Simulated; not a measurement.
# An interface of Hf on Mg

This session takes Mg and sets out to find the bulk's equilibrium cell, relax bulk Hf, strain Hf to the base's plane, then build the interface, and read its line-up and energy.

Program: an electronic-structure code. Level of theory: DFT PBEsol, scalar-relativistic, plane waves, PAW. These are calculated values, not measurements.

**Measured values to compare with.**

Magnesium, hexagonal close-packed (P6₃/mmc)

Q: What is the spacing of the hexagonal planes?
A: STEM fringes in the Mg layers of a Mg/Co multilayer give c/2 = 0.26 ± 0.01 nm, matching bulk Mg [3]. This agrees with the hexagonal close-packed structure but is too coarse to test a computed c.

Q: How stiff is it?
A: Nanoindentation of a diamond-polished polycrystal gives a Young modulus of 38 ± 2 GPa [2], below the usual 45 GPa or so.

Q: How well does it conduct?
A: At room temperature, a film on glass has a resistivity of 5.69 ± 0.06 μΩ cm, above the usual 4.4 μΩ cm or so, probably because of surface oxide or impurities [1]. Phonons and defects supply all of this, so a static, perfect crystal would show none.

Q: What do core-level spectra show?
A: XPS of an argon-sputtered film puts Mg 2p at 48.7 eV [6], a doubtful value about 1 eV below the usual one. In ball-milled Mg(B₃H₈)₂–MgH₂, a small, broad X-ray absorption peak near 1300 eV is assigned to metallic Mg at the surface [5].

Q: How does its deposition compare with sodium's?
A: In tetrahydrofuran, cyclic voltammetry places Mg deposition 0.57 V above that of Na [4], which is not a difference of standard potentials.

Sources

[1] "The highly tunable Mg-Ni-H switchable mirror system" (2005, arXiv:cond-mat/0503147)
[2] "Enhancing Magnesium Bioactivity for Biomedical Applications: Effects of Laser Texturing and Sandblasting on Surface Properties" (2024, doi:10.3390/ma17204978)
[3] "Investigation of the thermal stability of Mg/Co periodic multilayers for EUV applications" (2011, arXiv:1112.1292)
[4] "Magnesium-Sodium Hybrid Battery With High Voltage, Capacity and Cyclability" (2018, doi:10.3389/fchem.2018.00611)
[5] "Thermal Conversion of Unsolvated Mg(B3H8)2 to BH4– in the Presence of MgH2" (2021, doi:10.1021/acsaem.1c00159)
[6] "Destabilized Passivation Layer on Magnesium-Based Intermetallics as Potential Anode Active Materials for Magnesium Ion Batteries" (2019, doi:10.3389/fchem.2019.00007)

The values used for the comparison:

From “Thermoelastic equation of state and melting of Mg metal at high pressure and high temperature”, 2019, arxiv:1909.00645, for a powder of Mg at 300 K: lattice constant a 3.209 ± 0.002 Å; lattice constant c 5.211 ± 0.003 Å.

The results are compared with them further down.

## (1) The structure to begin with

It takes space group P6_3/mmc (No. 194, hexagonal). Conventional cell: a = 3.209 Å, b = 3.209 Å, c = 5.210 Å, α = 90.00°, β = 90.00°, γ = 120.00°. Mg (site symmetry -6m2) is surrounded by 12 Mg at 3.20 to 3.21 Å.

Structure file:

```xyz
2
Lattice="3.2093 0.0000 0.0000 -1.6046 2.7793 0.0000 0.0000 0.0000 5.2103" Properties=species:S:1:pos:R:3 pbc="T T T"
Mg    0.0000    1.8529    1.3026
Mg    1.6046    0.9264    3.9077
```

The structure comes from the Crystallography Open Database.

## (2) A first look at the start

Contents of input.yaml:

```yaml
crystal:
  lattice:
    - [3.2092715325, 0.0, 0.0]
    - [-1.6046357662, 2.7793106748, 0.0]
    - [0.0, 0.0, 5.21033]
  atoms:
    - { symbol: Mg, position: [0.3333333333, 0.6666666667, 0.25] }
    - { symbol: Mg, position: [0.6666666667, 0.3333333333, 0.75] }
basis:
  ecutwfc: 420
kpoints:
  mp_grid: { grid: [6, 6, 4] }
hamiltonian:
  xc: pbesol
scf:
  occupations: { method: gaussian, width: 0.1 }
output:
  forces: true
  stress: true
  eigenvalues: true
```

Output, cut to the lines that bear on the results:

```text
Warning: RAYON_NUM_THREADS=1 ignored (pool sized by the plan → 1); use --threads N
[...]
Pseudopotentials: kind: paw
Pseudopotential: Mg, paw, valence charge 10, recommended cutoff 420 eV (normal), Mg.paw
Functional definition: PBEsol
[...]
Crystal: 2 atoms, lattice volume = 46.474 Å³
Basis set: ecut = 420 eV, 941 PW (Γ), exchange–correlation on 48×48×72 points (8 copies of the dense FFT grid, shifted against one another)
Bands: 14, of which v1, the nominal top of the filled ones, is band 10 counted from 1 (9 counted from 0)
Symmetry: 24 space group operations
Space group: P63/mmc (ITA 194), of the structure as read, at distance tolerance 3.6e-5 Å
k-points: 21 of 144
[...]
SCF converged after 6 iterations
Free energy (F): -3824.034654 eV
[...]
E sigma→0 (E₀):  -3824.031056 eV
Entropy (-TS):   -0.007195 eV (-3.598 meV/atom)
Fermi energy:    5.370135 eV
[...]
--- Forces (eV/Å), atoms counted from 1 ---
  atom   1  Mg     0.00000000     0.00000000     0.00000000
  atom   2  Mg    -0.00000000    -0.00000000    -0.00000000
[...]
--- Stress (GPa, compression-positive) ---
       -1.111793       0.000000      -0.000000
       -0.000000      -1.111793       0.000000
       -0.000000       0.000000      -1.006765
  P = ⅓ Tr σ = -1.0768 GPa (-10.768 kbar)
--- Band table (eV; the first three rows and the last of 21) ---
  k-point 0: bands = ["-70.1668", "-70.1640", "-37.1242", "-37.0965", "-37.0965", "-37.0928", "-37.0917", "-37.0917", "-1.3689", "3.8477", "4.2669", "16.3726", "16.3726", "16.4592"]
[...]
```

It took 0.62 s on 1 thread of an Arm CPU, shared host; peak memory 0.26 GiB.

The probe gives pressure -1.1 GPa, largest force 0.00 eV/Å, gap on this mesh none (metal). The gap decides the next run's mesh: 15×15×8 points.

## (3) The relaxation

input.yaml: that of step 2 with these lines changed.

```diff
@@ -11,3 +11,3 @@
 kpoints:
-  mp_grid: { grid: [6, 6, 4] }
+  mp_grid: { grid: [15, 15, 8] }
 hamiltonian:
@@ -20 +20,6 @@
   eigenvalues: true
+relax:
+  adjacent_minimum: "off"
+  f_tol: 0.005
+  max_steps: 80
+  cell: { stress_tol: 0.05 }
```

Output:

```text
Warning: RAYON_NUM_THREADS=1 ignored (pool sized by the plan → 1); use --threads N
Engine: dft, aarch64-unknown-linux-gnu
[... 3 set-up lines as earlier in the session ...]
  exchange = pbesol_x
  correlation = pbesol_c
Crystal: 2 atoms, lattice volume = 46.474 Å³
Basis set: ecut = 420 eV, 941 PW (Γ), exchange–correlation on 48×48×72 points (8 copies of the dense FFT grid, shifted against one another)
Bands: 14, of which v1, the nominal top of the filled ones, is band 10 counted from 1 (9 counted from 0)
[... 2 set-up lines as earlier in the session ...]
k-points: 135 of 1800
Non-local potential: Mg, projectors of the file, l = 0: 3, l = 1: 2, l = 2: 1
PAW form: soft (Blöchl's): semilocal exchange-correlation on the pseudo side does not see the compensation charge
PAW frozen core: Mg, regenerated for the run's functional, and the local potential with it (the file was generated under x = pbe(κ = 0.804, μ = 0.2195149727645171), c = pbe(β = 0.06672455060314922))
PAW one-centre angular grid: Mg, 110 points (default); XC on 64 Gauss nodes
Initial density: superposition of atomic densities (neutral atoms: chi_scale 0, normalization atom), corrected by the library's trained network
Initial wavefunctions: pseudopotential atomic-orbital guess
Functional: x = pbesol(κ = 0.804, μ = 0.12345679012345678), c = pbesol(β = 0.046)
SCF iter   1: F=—  HF=-3824.099352 eV  |F-HF|=—  |Δ(HF+E_count)|=         —  Δρ=1.91e-3  dr2=8.60e-4  ethr=1.77e-3  ⟨swp⟩=5.0  Hψ=9483  notcnv=0
preconditioner: auto → none  [metal: Δε(μ)=0.045 eV  Ē_g=6.867 eV  σ=0.100 eV  W_gap=0.24  n_scr=8 (ndim 8)  ℏωp=10.9 eV  f_vac=0.000  D(μ)=1.01/eV (n_scr^D=2)  sad-step TF]
SCF iter   2: F=—  HF=-3824.098118 eV  |F-HF|=—  |Δ(HF+E_count)|=   1.23e-3  Δρ=8.95e-4  dr2=2.49e-4  ethr=4.30e-6  ⟨swp⟩=2.5  Hψ=4372  notcnv=0
SCF iter   3: F=—  HF=-3824.098025 eV  |F-HF|=—  |Δ(HF+E_count)|=   9.30e-5  Δρ=1.44e-4  dr2=8.37e-6  ethr=1.25e-6  ⟨swp⟩=2.0  Hψ=3153  notcnv=0
SCF iter   4: F=—  HF=-3824.098030 eV  |F-HF|=—  |Δ(HF+E_count)|=   5.29e-6  Δρ=5.98e-5  dr2=6.50e-7  ethr=4.19e-8  ⟨swp⟩=2.0  Hψ=3149  notcnv=0
iter 5 did not close the SCF: its close was put off for the readings that it lacked (scf_convergence_deferred on its scf_iter line)
SCF iter   5: F=-3824.098030 eV  HF=-3824.098030 eV  |F-HF|=9.25e-8  |Δ(HF+E_count)|=   7.30e-7  Δρ=1.70e-5  dr2=5.34e-8  ethr=3.25e-9  ⟨swp⟩=2.0  Hψ=3093  notcnv=0
SCF iter   6: F=-3824.098030 eV  HF=-3824.098030 eV  |F-HF|=1.93e-10  |Δ(HF+E_count)|=   6.05e-8  Δρ=7.50e-7  dr2=1.26e-10  ethr=2.67e-10  ⟨swp⟩=2.5  Hψ=5981  notcnv=0
SCF 1 converged in 6 iterations: F = -3824.098030 eV  dr2 = 1.26e-10
relax step   1: F+E_penalty+E_count = -3824.09802955 eV  Δ(F+E_penalty+E_count) = +0.000e0 eV  max|allowed force component| = 3.932e-17 eV/Å  Δτ_max = 0.0000 Å  P = -1.126 GPa  Ω = 46.474 Å³  (6 SCF iters, dr2 threshold 1.00e-7 eV, accepted)
Crystal: 2 atoms, lattice volume = 45.298 Å³
Basis set: ecut = 420 eV, 905 PW (Γ), exchange–correlation on 48×48×72 points (8 copies of the dense FFT grid, shifted against one another)
Initial density: handed on by an earlier stage of this run
Initial wavefunctions: those handed on with the density
iter 1 solved again at ethr=1.70e-7 eV; its pass at ethr=3.10e-3 eV (dr2=3.39e-5 eV) is discarded
SCF iter   1: F=—  HF=-3824.103973 eV  |F-HF|=—  |Δ(HF+E_count)|=         —  Δρ=2.51e-4  dr2=3.43e-5  ethr=1.70e-7  ⟨swp⟩=2.3  Hψ=14715  notcnv=0
preconditioner: auto → none  [metal: Δε(μ)=0.018 eV  Ē_g=6.965 eV  σ=0.100 eV  W_gap=0.10  n_scr=8 (ndim 8)  ℏωp=11.0 eV  f_vac=0.000  D(μ)=0.95/eV (n_scr^D=2)]
SCF iter   2: F=—  HF=-3824.103942 eV  |F-HF|=—  |Δ(HF+E_count)|=   3.19e-5  Δρ=1.19e-4  dr2=7.20e-6  ethr=1.70e-7  ⟨swp⟩=1.0  Hψ=1890  notcnv=0
SCF iter   3: F=-3824.103934 eV  HF=-3824.103934 eV  |F-HF|=5.20e-9  |Δ(HF+E_count)|=   7.27e-6  Δρ=2.59e-6  dr2=2.19e-9  ethr=1.00e-9  ⟨swp⟩=4.2  Hψ=9359  notcnv=0
SCF 2 converged in 3 iterations: F = -3824.103934 eV  dr2 = 2.19e-9
relax step   2: F+E_penalty+E_count = -3824.10393426 eV  Δ(F+E_penalty+E_count) = -5.905e-3 eV  max|allowed force component| = 3.585e-17 eV/Å  Δτ_max = 0.0000 Å  P = -0.240 GPa  Ω = 45.298 Å³  energy of the carried Pulay correction = +1.743e-5 eV  (3 SCF iters, dr2 threshold 2.00e-7 eV, accepted)
Crystal: 2 atoms, lattice volume = 44.969 Å³
Basis set: ecut = 420 eV, 857 PW (Γ), exchange–correlation on 48×48×72 points (8 copies of the dense FFT grid, shifted against one another)
iter 1 solved again at ethr=3.20e-8 eV; its pass at ethr=3.10e-3 eV (dr2=6.39e-6 eV) is discarded
SCF iter   1: F=—  HF=-3824.104350 eV  |F-HF|=—  |Δ(HF+E_count)|=         —  Δρ=1.05e-4  dr2=6.43e-6  ethr=3.20e-8  ⟨swp⟩=3.1  Hψ=14211  notcnv=0
preconditioner: auto → none  [metal: Δε(μ)=0.032 eV  Ē_g=6.992 eV  σ=0.100 eV  W_gap=0.18  n_scr=8 (ndim 8)  ℏωp=11.1 eV  f_vac=0.000  D(μ)=0.96/eV (n_scr^D=2)]
SCF iter   2: F=—  HF=-3824.104337 eV  |F-HF|=—  |Δ(HF+E_count)|=   1.37e-5  Δρ=4.84e-5  dr2=1.29e-6  ethr=3.20e-8  ⟨swp⟩=1.0  Hψ=1890  notcnv=0
SCF iter   3: F=-3824.104336 eV  HF=-3824.104336 eV  |F-HF|=5.32e-11  |Δ(HF+E_count)|=   7.90e-7  Δρ=1.47e-6  dr2=7.13e-10  ethr=1.00e-9  ⟨swp⟩=3.3  Hψ=7300  notcnv=0
SCF 3 converged in 3 iterations: F = -3824.104336 eV  dr2 = 7.13e-10
relax step   3: F+E_penalty+E_count = -3824.10433581 eV  Δ(F+E_penalty+E_count) = -4.016e-4 eV  max|allowed force component| = 3.123e-17 eV/Å  Δτ_max = 0.0000 Å  P = +0.030 GPa  Ω = 44.969 Å³  energy of the carried Pulay correction = +2.251e-5 eV  (3 SCF iters, dr2 threshold 2.00e-7 eV, accepted)
Initial wavefunctions: pseudopotential atomic-orbital guess (no wavefunctions were taken with the density)
iter 1 solved again at ethr=1.78e-8 eV; its pass at ethr=3.10e-3 eV (dr2=3.55e-6 eV) is discarded
SCF iter   1: F=—  HF=-3824.104324 eV  |F-HF|=—  |Δ(HF+E_count)|=         —  Δρ=7.64e-6  dr2=4.55e-9  ethr=1.78e-8  ⟨swp⟩=4.0  Hψ=15459  notcnv=0
SCF iter   2: F=—  HF=-3824.104313 eV  |F-HF|=—  |Δ(HF+E_count)|=   1.09e-5  Δρ=3.38e-6  dr2=7.04e-10  ethr=2.28e-11  ⟨swp⟩=2.0  Hψ=3261  notcnv=0
SCF iter   3: F=—  HF=-3824.104313 eV  |F-HF|=—  |Δ(HF+E_count)|=   1.55e-9  Δρ=6.33e-7  dr2=3.07e-11  ethr=3.52e-12  ⟨swp⟩=2.0  Hψ=3239  notcnv=0
SCF iter   4: F=-3824.104313 eV  HF=-3824.104313 eV  |F-HF|=3.64e-12  |Δ(HF+E_count)|=  9.55e-11  Δρ=7.45e-8  dr2=5.08e-13  ethr=1.00e-12  ⟨swp⟩=5.3  Hψ=7304  notcnv=0
SCF 4 converged in 4 iterations: F = -3824.104313 eV  dr2 = 5.08e-13
relax step   4: F+E_penalty+E_count = -3824.10431268 eV  Δ(F+E_penalty+E_count) = +2.314e-5 eV  max|allowed force component| = 3.123e-17 eV/Å  Δτ_max = 0.0000 Å  P = +0.031 GPa  Ω = 44.969 Å³  stress off target by 3.76e-2 GPa  SCF on the basis re-selected at this cell (its energy is not comparable with the rows above)  (4 SCF iters)
basis re-selected at this cell: Δ(F+E_penalty+E_count) = +2.314e-5 eV, ΔP = +0.000 GPa vs the last step (what re-selecting the basis moved, of the pressure what is left beyond the Pulay correction that the steps carried, after the strain that the cell walked since its last selection, with what the two solves' SCF thresholds leave and, on support functions, any second-order correction that the steps lacked; it is no measure of the basis error at this ecutwfc). This SCF's stress stands 3.76e-2 GPa from its target on what of the cell is left free (relax.cell.stress_tol is 5.00e-2 GPa) and its largest allowed force component is 3.12e-17 eV/Å (relax.f_tol is 5.00e-3 eV/Å): within both
SCF converged after 4 iterations
Free energy (F): -3824.104313 eV
Harris-Foulkes:  -3824.104313 eV  (|F-HF|=3.64e-12)
Internal energy: -3824.099517 eV  (E = F + TS)
E sigma→0 (E₀):  -3824.101915 eV
Entropy (-TS):   -0.004796 eV (-2.398 meV/atom)
Fermi energy:    5.775767 eV
--- Per-component energies (eV) ---
  E_band       = -708.732081
  E_kinetic    = 149.969830
  E_local      = -3224.581928  (includes V_loc(G=0)·N_el)
  E_nonlocal   = 192.708455
  E_hartree    = 1149.964133
  E_xc         = -56.374337
  E_vxc        = -73.091244  (∫ρ·V_xc dr)
  E_paw        = -562.500221  (= ΣΔE_a)
  E_vpaw       = -53.665432  (= ΣTr[D̂ρ^β])
  E_aug_tail   = -0.000004  (compensation charges beyond the density's cutoff)
  E_ewald      = -1473.403169
  E_core_change = 0.117725  (= ΣΔE_core)
  E_smearing   = -0.004796  (= −TS)
  E_closure    = 0.000000  (closes the sum)
  Σ components = -3824.104313   (vs F -3824.104313, Δ=0.00e0)
--- Forces (eV/Å), atoms counted from 1 ---
  atom   1  Mg     0.00000000    -0.00000000     0.00000000
  atom   2  Mg    -0.00000000     0.00000000    -0.00000000
  max |Σ_I F_I| component: 6.94e-18 eV/Å
--- Stress (GPa, compression-positive) ---
        0.037587      -0.000000       0.000000
        0.000000       0.037587      -0.000000
        0.000000      -0.000000       0.016853
  P = ⅓ Tr σ = 0.0307 GPa (0.307 kbar)
--- Band table (eV; the first three rows and the last of 135) ---
  k-point 0: bands = ["-69.8438", "-69.8402", "-36.8046", "-36.7727", "-36.7727", "-36.7673", "-36.7669", "-36.7669", "-1.2408", "4.1342", "4.6615", "16.6941", "16.6941", "16.8142"]
  k-point 1: bands = ["-69.8436", "-69.8403", "-36.8032", "-36.7725", "-36.7725", "-36.7688", "-36.7671", "-36.7671", "-1.1502", "3.0801", "5.8709", "16.7652", "16.7652", "16.8747"]
  k-point 2: bands = ["-69.8432", "-69.8407", "-36.7992", "-36.7728", "-36.7719", "-36.7719", "-36.7678", "-36.7678", "-0.8789", "1.9596", "7.4567", "15.1365", "16.9711", "16.9711"]
  k-point 134: bands = ["-69.8398", "-69.8398", "-36.7960", "-36.7960", "-36.7873", "-36.7873", "-36.7739", "-36.7739", "5.9446", "5.9446", "6.4232", "6.4232", "7.3329", "7.3329"]
--- Relaxed structure (3 steps of the walk, 3 accepted, 1 SCFs on fresh bases) ---
  F+E_penalty+E_count = -3824.10431268 eV   max|allowed force component| = 3.123e-17 eV/Å   (the final SCF, on the basis selected at the relaxed cell)
  cell:  # Å, volume = 44.9689 Å³
    - [3.1881999937895014, -2.867798673726798e-11, -1.5508731123261174e-18]
    - [-1.5940999968699148, 2.7610621869814365, 7.754365561509775e-19]
    - [-2.51788003024875e-18, 7.442831468599325e-34, 5.1084658702649035]
  atoms:
    - { symbol: Mg, position: [0.33333333333333326, 0.6666666666666664, 0.24999999999999997] }
    - { symbol: Mg, position: [0.6666666666666665, 0.33333333333333326, 0.7499999999999999] }
```

Wall time 11 s (1 thread of an Arm CPU, shared host); peak memory 0.35 GiB.

Step by step:

```csv
step,energy from step 1 (eV/cell),largest force component (eV/Å),pressure (GPa),volume (Å³)
1,0.0000,0.0000,-1.13,46.47
2,-0.0059,0.0000,-0.24,45.30
3,-0.0063,0.0000,0.03,44.97
4,-0.0063,0.0000,0.03,44.97
```

Step 1 is the start. Step 4 repeats the geometry before it on a plane-wave basis chosen anew for that cell, so its energy need not be comparable with the rows above.

|  | before | after | change |
| --- | --- | --- | --- |
| a (Å) | 3.209 | 3.188 | -0.7 % |
| b (Å) | 3.209 | 3.188 | -0.7 % |
| c (Å) | 5.210 | 5.108 | -2.0 % |
| volume (Å³/atom) | 23.24 | 22.48 | -3.2 % |
| shortest distance (Å) | 3.197 | 3.148 | -1.5 % |
| space group (0.01 Å) | P6_3/mmc | P6_3/mmc | same |

The run keeps the 24 symmetry operations of the start, so it could not have lowered the symmetry.

## (4) The second crystal, Hf

Symmetry: P6_3/mmc, No. 194, hexagonal system. Conventional cell: a = 3.197 Å, b = 3.197 Å, c = 5.058 Å, α = 90.00°, β = 90.00°, γ = 120.00°. Around Hf (site symmetry -6m2) lie 12 Hf at 3.13 to 3.20 Å.

## (5) Quick check of gap, pressure and forces (Hf)

Contents of input.yaml:

```yaml
crystal:
  lattice:
    - [-1.5983492621, -2.7684221302, 0.0]
    - [-1.5983492621, 2.7684221302, 0.0]
    - [0.0, 0.0, -5.0578]
  atoms:
    - { symbol: Hf, position: [0.3333333333, 0.6666666667, 0.25] }
    - { symbol: Hf, position: [0.6666666667, 0.3333333335, 0.75] }
basis:
  ecutwfc: 420
kpoints:
  mp_grid: { grid: [6, 6, 4] }
hamiltonian:
  xc: pbesol
scf:
  occupations: { method: gaussian, width: 0.1 }
output:
  forces: true
  stress: true
  eigenvalues: true
```

Output, cut to the lines that bear on the results:

```text
[...]
SCF converged after 7 iterations
Free energy (F): -31196.009687 eV
[...]
E sigma→0 (E₀):  -31196.000695 eV
Entropy (-TS):   -0.017984 eV (-8.992 meV/atom)
Fermi energy:    19.788772 eV
[...]
--- Forces (eV/Å), atoms counted from 1 ---
  atom   1  Hf    -0.00000000    -0.00000000    -0.00000000
  atom   2  Hf     0.00000000     0.00000000     0.00000000
[...]
--- Stress (GPa, compression-positive) ---
       -3.825619      -0.000000       0.000000
       -0.000000      -3.825619      -0.000000
        0.000000      -0.000000      -3.106358
  P = ⅓ Tr σ = -3.5859 GPa (-35.859 kbar)
--- Band table (eV; the first three rows and the last of 21) ---
[...]
```

Wall time 1.5 s (1 thread of an Arm CPU, shared host); peak memory 0.3 GiB.

The probe gives pressure -3.6 GPa, largest force 0.00 eV/Å, gap on this mesh none (metal). By this gap the next run takes a mesh of 15×15×8.

[end of part 1 of 4]

Hardware used for the timed run behind this: one thread of Arm Neoverse V1. The machine was shared, and the program was a development build.
